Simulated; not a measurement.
# SiO2 (Cristobalite): a point defect seen from the nuclei (Y on a Si site)

Wanted: the field gradients around Y on a Si site in SiO2 (Cristobalite), cell charge -1, before and after the neighbours move. The cell is a supercell built from an entry of the Crystallography Open Database (COD). Planned: a single point, then a relaxation, then a check of hubbard with dr2_threshold with ecutwfc.

Program: an electronic-structure code. Level of theory: DFT, PBE, plane-wave PAW, default files, scalar-relativistic, as far as a step names no other. These are calculated values, not measurements.

### Step 1. The starting structure

Symmetry: C2, No. 5, monoclinic system. Conventional cell: a = 15.607 Å, b = 7.046 Å, c = 7.046 Å, α = 90.00°, β = 116.84°, γ = 90.00°. Y (site symmetry 2) is surrounded by 4 O at 1.60 to 1.61 Å. Si (site symmetry 2) is surrounded by 4 O at 1.60 to 1.61 Å. Si (site symmetry 1) is surrounded by 4 O at 1.60 to 1.61 Å. Around O (site symmetry 1) lie 1 Y at 1.60 Å and 1 Si at 1.61 Å. O (site symmetry 1) is surrounded by 2 Si at 1.60 to 1.61 Å. Only part of the 13 independent sites is listed.

As a file:

```xyz
24
Lattice="0.0000 4.9820 6.9630 4.9820 0.0000 6.9630 4.9820 4.9820 0.0000" Properties=species:S:1:pos:R:3 pbc="T T T"
Y     1.4895    1.4895    0.0000
Si    6.4715    6.4715    6.9630
Si    5.9835    3.9805    8.7037
Si    5.9835    8.9625    8.7037
Si    3.4925    3.4925    3.4815
Si    8.4745    8.4745   10.4445
Si    3.9805    1.0015    5.2222
Si    3.9805    5.9835    5.2223
O     1.1951    0.5155    1.2403
O     6.1771    5.4975    8.2033
O     1.9755    3.6861    2.9811
O     6.9575    8.6681    9.9441
O     3.7869    4.4665    4.7218
O     8.7689    9.4485   11.6848
O     7.9885    6.2779    6.4626
O     3.0065    6.2779    6.4626
O     3.6861    1.9755    3.9819
O     8.6681    6.9575   10.9449
O     4.4665    3.7869    2.2412
O     4.4665    3.7869    9.2042
O     6.2779    3.0065    7.4634
O     6.2779    7.9885    7.4634
O     5.4975    6.1771    5.7227
O     5.4975    6.1771   12.6857
```

Atom 1 of the input is the impurity.

### Step 2. Gradients at the starting positions

The input, input.yaml:

```yaml
crystal:
  lattice:
    - [0.0, 4.982, 6.963]
    - [4.982, 0.0, 6.963]
    - [4.982, 4.982, 0.0]
  atoms:
    - { symbol: "Y", position: [0.0, 0.0, 0.29897] }
    - { symbol: Si, position: [0.5, 0.5, 0.79897] }
    - { symbol: Si, position: [0.42397, 0.82603, 0.375] }
    - { symbol: Si, position: [0.92397, 0.32603, 0.875] }
    - { symbol: Si, position: [0.25, 0.25, 0.45103] }
    - { symbol: Si, position: [0.75, 0.75, 0.95103] }
    - { symbol: Si, position: [0.07603, 0.67397, 0.125] }
    - { symbol: Si, position: [0.57603, 0.17397, 0.625] }
    - { symbol: O, position: [0.020855, 0.157275, 0.082615] }
    - { symbol: O, position: [0.520855, 0.657275, 0.582615] }
    - { symbol: O, position: [0.385745, 0.042385, 0.354145] }
    - { symbol: O, position: [0.885745, 0.542385, 0.854145] }
    - { symbol: O, position: [0.407275, 0.270855, 0.489255] }
    - { symbol: O, position: [0.907275, 0.770855, 0.989255] }
    - { symbol: O, position: [0.292385, 0.635745, 0.967725] }
    - { symbol: O, position: [0.792385, 0.135745, 0.467725] }
    - { symbol: O, position: [0.114255, 0.457615, 0.282275] }
    - { symbol: O, position: [0.614255, 0.957615, 0.782275] }
    - { symbol: O, position: [0.092725, 0.229145, 0.667385] }
    - { symbol: O, position: [0.592725, 0.729145, 0.167385] }
    - { symbol: O, position: [0.207615, 0.864255, 0.395855] }
    - { symbol: O, position: [0.707615, 0.364255, 0.895855] }
    - { symbol: O, position: [0.479145, 0.342725, 0.760745] }
    - { symbol: O, position: [0.979145, 0.842725, 0.260745] }
total_charge: -1
kpoints:
  mp_grid: { grid: [3, 3, 3] }
scf:
  occupations: { method: fermi_dirac, width: 0.01 }
hamiltonian:
  xc: pbe
  pseudopotentials: { kind: paw }
output:
  forces: true
  stress: true
  populations: true
  efg: { quadrupole_moments_barn: { O: -0.02558 }, contact_densities: true }
```

Started as:

```sh
> dft run input.yaml --threads 1 --pin off --max-ram 3072MiB --backend cpu --events-out ev --progress --plain --runs-dir out
```

What it wrote:

```text
Warning: RAYON_NUM_THREADS=1 ignored (pool sized by the plan → 1); use --threads N
Y: output.efg is read without spin–orbit coupling, which moves field gradients at and beside such atoms by some per cent and up to a factor of two; PAW files take it under magnetization.noncollinear and magnetization.spin_orbit
Engine: dft, aarch64-unknown-linux-gnu
Pseudopotentials: kind: paw
Pseudopotential: Y, paw, valence charge 11, recommended cutoff 420 eV (normal), Y.paw
Pseudopotential: Si, paw, valence charge 4, recommended cutoff 420 eV (normal), Si.paw
Pseudopotential: O, paw, valence charge 6, recommended cutoff 420 eV (normal), O.paw
Functional definition: PBE
  parameter kappa = 0.804
  parameter beta = 0.06672455060314922
  exchange = pbe_x(kappa = kappa, mu = beta*pi^2/3)
  correlation = pbe_c(beta = beta)
Crystal: 24 atoms, lattice volume = 345.648 Å³
Basis set: ecut = 420 eV, 6755 PW (Γ), exchange–correlation on 120×120×96 points (8 copies of the dense FFT grid, shifted against one another)
Bands: 92, of which v1, the nominal top of the filled ones, is band 68 counted from 1 (67 counted from 0)
Symmetry: 2 space group operations
Space group: C2 (ITA 5), of the structure as read, at distance tolerance 7.0e-5 Å
k-points: 10 of 27 (time reversal used)
Non-local potential: Y, projectors of the file, l = 0: 3, l = 1: 2, l = 2: 2, l = 3: 1
Non-local potential: Si, projectors of the file, l = 0: 2, l = 1: 2, l = 2: 2
Non-local potential: O, projectors of the file, l = 0: 2, l = 1: 2, l = 2: 1
PAW form: soft (Blöchl's): semilocal exchange-correlation on the pseudo side does not see the compensation charge
PAW one-centre angular grid: Y, 590 points (default); XC on 64 Gauss nodes
PAW one-centre angular grid: Si, 110 points (default); XC on 64 Gauss nodes
PAW one-centre angular grid: O, 110 points (default); XC on 64 Gauss nodes
Initial density: superposition of atomic densities (neutral atoms scaled as one to the charged cell's electrons: chi_scale 0, normalization atom), corrected by the library's trained network
Initial wavefunctions: pseudopotential atomic-orbital guess
Functional: x = pbe(κ = 0.804, μ = 0.2195149727645171), c = pbe(β = 0.06672455060314922)
SCF iter   1: F=—  HF=-17382.785605 eV  |F-HF|=—  |Δ(HF+E_count)|=         —  Δρ=1.69e-2  dr2=9.73e-1  ethr=1.77e-3  ⟨swp⟩=7.7  Hψ=4936  notcnv=0  defer=79
preconditioner: auto → Resta (q_TF=auto, 2.335 Å⁻¹)  ε∞=2.9  [insulator: Δε(μ)=3.586 eV  Ē_g=16.667 eV  σ=0.010 eV  W_gap=1.00  n_scr=68 (ndim 8)  ℏωp=23.1 eV  f_vac=0.248  D(μ)=0.00/eV (n_scr^D=0)  ε∞_Penn≈2.9  vacuum switching on, ρ_ref=2.0e-2 e/Å³]
SCF iter   2: F=—  HF=-17382.563292 eV  |F-HF|=—  |Δ(HF+E_count)|=   2.22e-1  Δρ=5.14e-3  dr2=9.54e-2  ethr=7.15e-4  ⟨swp⟩=2.8  Hψ=1613  notcnv=0  defer=188
SCF iter   3: F=—  HF=-17382.560048 eV  |F-HF|=—  |Δ(HF+E_count)|=   3.24e-3  Δρ=2.38e-3  dr2=2.84e-2  ethr=7.01e-5  ⟨swp⟩=3.8  Hψ=1297  notcnv=0  defer=188
SCF iter   4: F=—  HF=-17382.553972 eV  |F-HF|=—  |Δ(HF+E_count)|=   6.08e-3  Δρ=8.80e-4  dr2=2.12e-3  ethr=2.09e-5  ⟨swp⟩=3.6  Hψ=1348  notcnv=0  defer=188
SCF iter   5: F=—  HF=-17382.553757 eV  |F-HF|=—  |Δ(HF+E_count)|=   2.15e-4  Δρ=2.81e-4  dr2=1.61e-4  ethr=1.56e-6  ⟨swp⟩=2.0  Hψ=1451  notcnv=0  defer=188
SCF iter   6: F=—  HF=-17382.553859 eV  |F-HF|=—  |Δ(HF+E_count)|=   1.02e-4  Δρ=5.33e-5  dr2=7.81e-6  ethr=1.18e-7  ⟨swp⟩=2.0  Hψ=1294  notcnv=0  defer=188
SCF iter   7: F=—  HF=-17382.553896 eV  |F-HF|=—  |Δ(HF+E_count)|=   3.67e-5  Δρ=2.34e-5  dr2=1.44e-6  ethr=5.74e-9  ⟨swp⟩=2.0  Hψ=1383  notcnv=0  defer=188
SCF iter   8: F=-17382.553895 eV  HF=-17382.553895 eV  |F-HF|=2.12e-8  |Δ(HF+E_count)|=   1.86e-7  Δρ=5.36e-6  dr2=7.08e-8  ethr=7.35e-11  ⟨swp⟩=14.4  Hψ=6011  notcnv=0
SCF 1 converged in 8 iterations: F = -17382.553895 eV  dr2 = 7.08e-8
SCF converged after 8 iterations
Free energy (F): -17382.553895 eV
Harris-Foulkes:  -17382.553895 eV  (|F-HF|=2.12e-8)
Internal energy: -17382.553895 eV  (E = F + TS)
E sigma→0 (E₀):  -17382.553895 eV
Fermi energy:    5.828559 eV
--- Per-component energies (eV) ---
  E_band       = -748.879084
  E_kinetic    = 3572.815665
  E_local      = -10387.081966  (includes V_loc(G=0)·N_el)
  E_nonlocal   = 1007.711371
  E_hartree    = 3910.006491
  E_xc         = -1780.711556
  E_vxc        = -2086.212413  (∫ρ·V_xc dr)
  E_paw        = -8972.947633  (= ΣΔE_a)
  E_vpaw       = -676.167743  (= ΣTr[D̂ρ^β])
  E_aug_tail   = 0.041841  (compensation charges beyond the density's cutoff)
  E_ewald      = -4732.388107
  E_smearing   = -0.000000  (= −TS)
  E_closure    = -0.000000  (closes the sum)
  E_deformation_potential = -11.215702  (in the stress; not in F)
  Σ components = -17382.553895   (vs F -17382.553895, Δ=0.00e0)
--- Forces (eV/Å), atoms counted from 1 ---
  atom   1  Y     -0.01955261    -0.01955261     0.00000000
  atom   2  Si    -0.19416838    -0.19416838     0.00000000
  atom   3  Si     0.21959491    -0.50671665    -1.60763656
  atom   4  Si    -0.01536605     1.81923024    -0.01811414
  atom   5  Si    -0.05365511    -0.23039087    -0.08105799
  atom   6  Si    -0.23039087    -0.05365511     0.08105799
  atom   7  Si     1.81923024    -0.01536605     0.01811414
  atom   8  Si    -0.50671665     0.21959491     1.60763656
  atom   9  O     -4.71703182   -15.91377877    19.44340278
  atom  10  O     -0.02239493     1.07647558     0.59225774
  atom  11  O      0.05670419     0.01929735     0.86142865
  atom  12  O      0.29216891    -0.63000519     0.84314953
  atom  13  O      0.13602049    -0.47645760    -0.01969687
  atom  14  O     -0.39340498    -0.64729552     0.09547008
  atom  15  O     -0.25587809     0.15642078     0.57321406
  atom  16  O     23.39534315    -3.09531685    -8.18994419
  atom  17  O     -0.63000519     0.29216891    -0.84314953
  atom  18  O      0.01929735     0.05670419    -0.86142865
  atom  19  O     -0.64729552    -0.39340498    -0.09547008
  atom  20  O     -0.47645760     0.13602049     0.01969687
  atom  21  O     -3.09531685    23.39534315     8.18994419
  atom  22  O      0.15642078    -0.25587809    -0.57321406
  atom  23  O      1.07647558    -0.02239493    -0.59225774
  atom  24  O    -15.91377877    -4.71703182   -19.44340278
  max |Σ_I F_I| component: 1.58e-4 eV/Å
--- Stress (GPa, compression-positive) ---
       31.205122      -0.002616       0.145310
       -0.002616      31.205122      -0.145310
        0.145311      -0.145311      32.650115
  P = ⅓ Tr σ = 31.6868 GPa (316.868 kbar)
--- PAW observables at the nuclei: V_zz in 10²¹ V/m², potentials from the cell's mean, atoms counted from 1 ---
  atom   1  Y  V_zz =    -1.412105   η = 0.3508   by run symmetry: allowed
            electrostatic potential = -5719.256049 V   contact ρ = 443946.030458 e/Å³
  atom   2  Si V_zz =    -0.319270   η = 0.4566   by run symmetry: allowed
            electrostatic potential = -1354.072907 V   contact ρ = 12801.406749 e/Å³
  atom   3  Si V_zz =    -2.090052   η = 0.1392   by run symmetry: allowed
            electrostatic potential = -1354.844379 V   contact ρ = 12802.312330 e/Å³
  atom   4  Si V_zz =    -2.072844   η = 0.1440   by run symmetry: allowed
            electrostatic potential = -1354.840000 V   contact ρ = 12802.363989 e/Å³
  atom   5  Si V_zz =    -0.184404   η = 0.9727   by run symmetry: allowed
            electrostatic potential = -1354.074439 V   contact ρ = 12801.434806 e/Å³
  atom   6  Si V_zz =    -0.184404   η = 0.9727   by run symmetry: allowed
            electrostatic potential = -1354.074439 V   contact ρ = 12801.434806 e/Å³
  atom   7  Si V_zz =    -2.072844   η = 0.1440   by run symmetry: allowed
            electrostatic potential = -1354.840000 V   contact ρ = 12802.363989 e/Å³
  atom   8  Si V_zz =    -2.090052   η = 0.1392   by run symmetry: allowed
            electrostatic potential = -1354.844379 V   contact ρ = 12802.312330 e/Å³
  atom   9  O  V_zz =    +5.213390   η = 0.1732   by run symmetry: allowed   C_q = -3.2246 MHz
            electrostatic potential = -620.997109 V   contact ρ = 2158.733956 e/Å³
  atom  10  O  V_zz =    +9.243296   η = 0.0321   by run symmetry: allowed   C_q = -5.7172 MHz
            electrostatic potential = -618.494480 V   contact ρ = 2153.419244 e/Å³
  atom  11  O  V_zz =    +9.089788   η = 0.1148   by run symmetry: allowed   C_q = -5.6222 MHz
            electrostatic potential = -618.341197 V   contact ρ = 2153.420418 e/Å³
  atom  12  O  V_zz =    +8.956193   η = 0.1841   by run symmetry: allowed   C_q = -5.5396 MHz
            electrostatic potential = -618.424386 V   contact ρ = 2153.552071 e/Å³
  atom  13  O  V_zz =    +8.832354   η = 0.1561   by run symmetry: allowed   C_q = -5.4630 MHz
            electrostatic potential = -618.354567 V   contact ρ = 2153.586275 e/Å³
  atom  14  O  V_zz =    +8.901010   η = 0.1680   by run symmetry: allowed   C_q = -5.5055 MHz
            electrostatic potential = -618.420393 V   contact ρ = 2153.592737 e/Å³
  atom  15  O  V_zz =    +8.891242   η = 0.1529   by run symmetry: allowed   C_q = -5.4994 MHz
            electrostatic potential = -618.318391 V   contact ρ = 2153.550450 e/Å³
  atom  16  O  V_zz =    +5.176498   η = 0.2058   by run symmetry: allowed   C_q = -3.2018 MHz
            electrostatic potential = -621.020083 V   contact ρ = 2158.637243 e/Å³
  atom  17  O  V_zz =    +8.956193   η = 0.1841   by run symmetry: allowed   C_q = -5.5396 MHz
            electrostatic potential = -618.424386 V   contact ρ = 2153.552071 e/Å³
  atom  18  O  V_zz =    +9.089788   η = 0.1148   by run symmetry: allowed   C_q = -5.6222 MHz
            electrostatic potential = -618.341197 V   contact ρ = 2153.420418 e/Å³
  atom  19  O  V_zz =    +8.901010   η = 0.1680   by run symmetry: allowed   C_q = -5.5055 MHz
            electrostatic potential = -618.420393 V   contact ρ = 2153.592737 e/Å³
  atom  20  O  V_zz =    +8.832354   η = 0.1561   by run symmetry: allowed   C_q = -5.4630 MHz
            electrostatic potential = -618.354567 V   contact ρ = 2153.586275 e/Å³
  atom  21  O  V_zz =    +5.176498   η = 0.2058   by run symmetry: allowed   C_q = -3.2018 MHz
            electrostatic potential = -621.020083 V   contact ρ = 2158.637243 e/Å³
  atom  22  O  V_zz =    +8.891242   η = 0.1529   by run symmetry: allowed   C_q = -5.4994 MHz
            electrostatic potential = -618.318391 V   contact ρ = 2153.550450 e/Å³
  atom  23  O  V_zz =    +9.243296   η = 0.0321   by run symmetry: allowed   C_q = -5.7172 MHz
            electrostatic potential = -618.494480 V   contact ρ = 2153.419244 e/Å³
  atom  24  O  V_zz =    +5.213390   η = 0.1732   by run symmetry: allowed   C_q = -3.2246 MHz
            electrostatic potential = -620.997109 V   contact ρ = 2158.733956 e/Å³
--- Band table (eV; the first three rows and the last of 10) ---
  k-point 0: bands = ["-33.1730", "-18.5144", "-18.3560", "-18.3387", "-17.7083", "-16.9805", "-16.9632", "-16.6801", "-16.6341", "-16.6188", "-15.8295", "-15.8278", "-15.7749", "-15.7476", "-15.7377", "-15.7336", "-13.1987", "-10.3492", "-10.2788", "-10.2532", "-7.4036", "-5.8126", "-5.7967", "-5.3713", "-5.3361", "-5.1849", "-3.9045", "-3.8697", "-3.8375", "-3.4914", "-3.4573", "-3.4057", "-1.7284", "-1.6319", "-1.4696", "-1.4517", "-1.3666", "-1.3387", "-1.2983", "-1.0489", "-0.8459", "-0.6487", "-0.6438", "-0.6076", "-0.6061", "-0.3646", "-0.1739", "-0.1108", "-0.1065", "0.1152", "0.1220", "0.2277", "0.3347", "0.3820", "0.4166", "0.4482", "0.8940", "0.9469", "1.0763", "1.0933", "1.2062", "1.3600", "1.6234", "2.0229", "2.5146", "3.8338", "3.9566", "4.0580", "7.5212", "10.5601", "10.6450", "10.8315", "10.8406", "10.9778", "10.9998", "11.0937", "11.2640", "11.3976", "11.4772", "11.6037", "11.6268", "11.9470", "12.1093", "12.2589", "12.4457", "12.5302", "12.5995", "12.9693", "13.0199", "13.1319", "13.4957", "13.8055"]
  k-point 1: bands = ["-33.1729", "-18.5174", "-18.3725", "-18.3425", "-17.5472", "-17.2129", "-17.0899", "-16.6896", "-16.5104", "-16.3670", "-15.9392", "-15.8175", "-15.7999", "-15.7707", "-15.7610", "-15.7322", "-13.1500", "-10.3648", "-10.3156", "-10.2594", "-7.0985", "-6.3395", "-6.0729", "-5.3319", "-5.0238", "-4.7459", "-4.0571", "-3.8437", "-3.7883", "-3.6007", "-3.5819", "-3.4711", "-1.8328", "-1.7037", "-1.5369", "-1.4258", "-1.2334", "-1.1461", "-1.0864", "-0.9163", "-0.9057", "-0.7411", "-0.6514", "-0.5364", "-0.4226", "-0.3144", "-0.2375", "-0.1657", "-0.1095", "-0.0711", "0.0726", "0.1568", "0.2678", "0.4076", "0.5137", "0.6164", "0.7477", "0.8358", "0.9718", "1.1260", "1.2525", "1.3560", "1.5830", "1.9355", "2.4957", "3.8451", "3.9984", "4.1157", "8.1659", "9.6646", "10.2868", "10.5206", "10.8084", "10.9607", "11.0534", "11.2203", "11.3236", "11.3934", "11.5531", "11.6329", "11.7315", "11.9068", "12.1062", "12.2576", "12.4482", "12.6451", "12.7337", "12.9219", "13.1260", "13.2635", "13.4245", "13.6208"]
  k-point 2: bands = ["-33.1729", "-18.5196", "-18.3591", "-18.3521", "-17.5546", "-17.2232", "-17.0604", "-16.7001", "-16.5457", "-16.3335", "-15.9224", "-15.8281", "-15.8134", "-15.7785", "-15.7428", "-15.7358", "-13.1494", "-10.3978", "-10.2960", "-10.2513", "-7.0669", "-6.3450", "-6.1243", "-5.2487", "-5.0123", "-4.8164", "-4.0870", "-3.8597", "-3.7492", "-3.5992", "-3.5313", "-3.5241", "-1.8015", "-1.7052", "-1.4946", "-1.3897", "-1.3272", "-1.1685", "-1.0487", "-0.9182", "-0.8643", "-0.7979", "-0.6006", "-0.5547", "-0.4362", "-0.3137", "-0.2961", "-0.2080", "-0.1272", "-0.0990", "0.0879", "0.1725", "0.2701", "0.4634", "0.5397", "0.6115", "0.7226", "0.8803", "0.9750", "1.1188", "1.2717", "1.3626", "1.5765", "1.9397", "2.5046", "3.8199", "4.0172", "4.0908", "8.1663", "9.6762", "10.2670", "10.5759", "10.8179", "10.9080", "11.1435", "11.2138", "11.3124", "11.4543", "11.5535", "11.6064", "11.7468", "11.8054", "12.2035", "12.2791", "12.4648", "12.6600", "12.7827", "12.9092", "13.1341", "13.2947", "13.3479", "13.3850"]
  k-point 9: bands = ["-33.1729", "-18.5244", "-18.3601", "-18.3542", "-17.4160", "-17.3340", "-17.1634", "-16.6471", "-16.5140", "-16.1949", "-16.0967", "-15.8179", "-15.8057", "-15.7708", "-15.7445", "-15.7341", "-13.1314", "-10.3935", "-10.3103", "-10.2630", "-6.7929", "-6.6284", "-6.2266", "-5.2594", "-5.0404", "-4.4828", "-4.2768", "-3.7948", "-3.7022", "-3.6356", "-3.5962", "-3.5128", "-1.7153", "-1.6273", "-1.4740", "-1.4091", "-1.3091", "-1.1697", "-1.0910", "-0.9843", "-0.9164", "-0.7993", "-0.6587", "-0.5371", "-0.4863", "-0.4367", "-0.2720", "-0.1779", "-0.1313", "-0.0777", "-0.0244", "0.2621", "0.3352", "0.4778", "0.6127", "0.7567", "0.7889", "0.8846", "0.9167", "1.0817", "1.1927", "1.3190", "1.5686", "1.8880", "2.4975", "3.8384", "4.0276", "4.0938", "8.9862", "9.1198", "9.3859", "10.6399", "10.7636", "10.8734", "11.2213", "11.3218", "11.4058", "11.5198", "11.5873", "11.7337", "11.9250", "12.1635", "12.2314", "12.3644", "12.4695", "12.6262", "12.7148", "12.8106", "13.0202", "13.1080", "13.3349", "13.3789"]
--- Löwdin populations: 24 sites ---
  site symbol       q [e]
     0      Y     10.4036
     1     Si      2.2083
     2     Si      2.2711
     3     Si      2.2717
     4     Si      2.2124
     5     Si      2.2124
     6     Si      2.2717
     7     Si      2.2711
     8      O      6.6079
     9      O      6.8166
    10      O      6.8117
    11      O      6.8120
    12      O      6.8069
    13      O      6.8100
    14      O      6.8063
    15      O      6.6063
    16      O      6.8120
    17      O      6.8117
    18      O      6.8100
    19      O      6.8069
    20      O      6.6063
    21      O      6.8063
    22      O      6.8166
    23      O      6.6079
  spilling = 0.012663 (of n_electrons = 136.000000)
```

It took 64 s on 1 thread of Arm Neoverse V1, shared host; peak memory 0.67 GiB.

State: gap on the mesh 3.40 eV, largest force 25.565 eV/Å, pressure 31.7 GPa.

The printed gradients, by site: 11 of 13, those nearest the defect, the farthest of each element and the two largest gradients.

```csv
site,atoms,distance from the defect (Å),V_zz (10²¹ V/m²),η,C_Q (MHz)
Y,1,0.00,-1.41,0.35,–
O9,"9, 24",1.60,5.21,0.17,-3.22 (¹⁷O)
O16,"16, 21",1.61,5.18,0.21,-3.20 (¹⁷O)
Si3,"3, 8",3.08,-2.09,0.14,–
Si4,"4, 7",3.08,-2.07,0.14,–
O15,"15, 22",3.51,8.89,0.15,-5.50 (¹⁷O)
O11,"11, 18",3.73,9.09,0.11,-5.62 (¹⁷O)
O13,"13, 20",3.78,8.83,0.16,-5.46 (¹⁷O)
O14,"14, 19",4.03,8.90,0.17,-5.51 (¹⁷O)
O10,"10, 23",4.21,9.24,0.03,-5.72 (¹⁷O)
Si2,2,4.98,-0.32,0.46,–
```

V_zz is the principal component of the electric field gradient with the largest magnitude, η = (V_xx − V_yy)/V_zz and C_Q = eQV_zz/h. Nuclear quadrupole moments: year-2017 set (Pyykkö). A dash under C_Q marks elements without a common quadrupolar isotope.

Direction of the V_zz axis (Cartesian unit vector):

```csv
site,atom,x,y,z
Y,1,0.10,-0.10,0.99
Si2,2,-0.38,0.38,0.85
Si3,3,-0.22,0.36,0.91
Si4,4,0.08,0.99,-0.12
O9,9,0.10,0.97,-0.20
O10,10,0.17,0.77,-0.61
O11,11,0.82,-0.17,0.55
O12,12,0.82,-0.12,0.56
O13,13,0.18,0.81,0.56
```

[end of part 1 of 3]
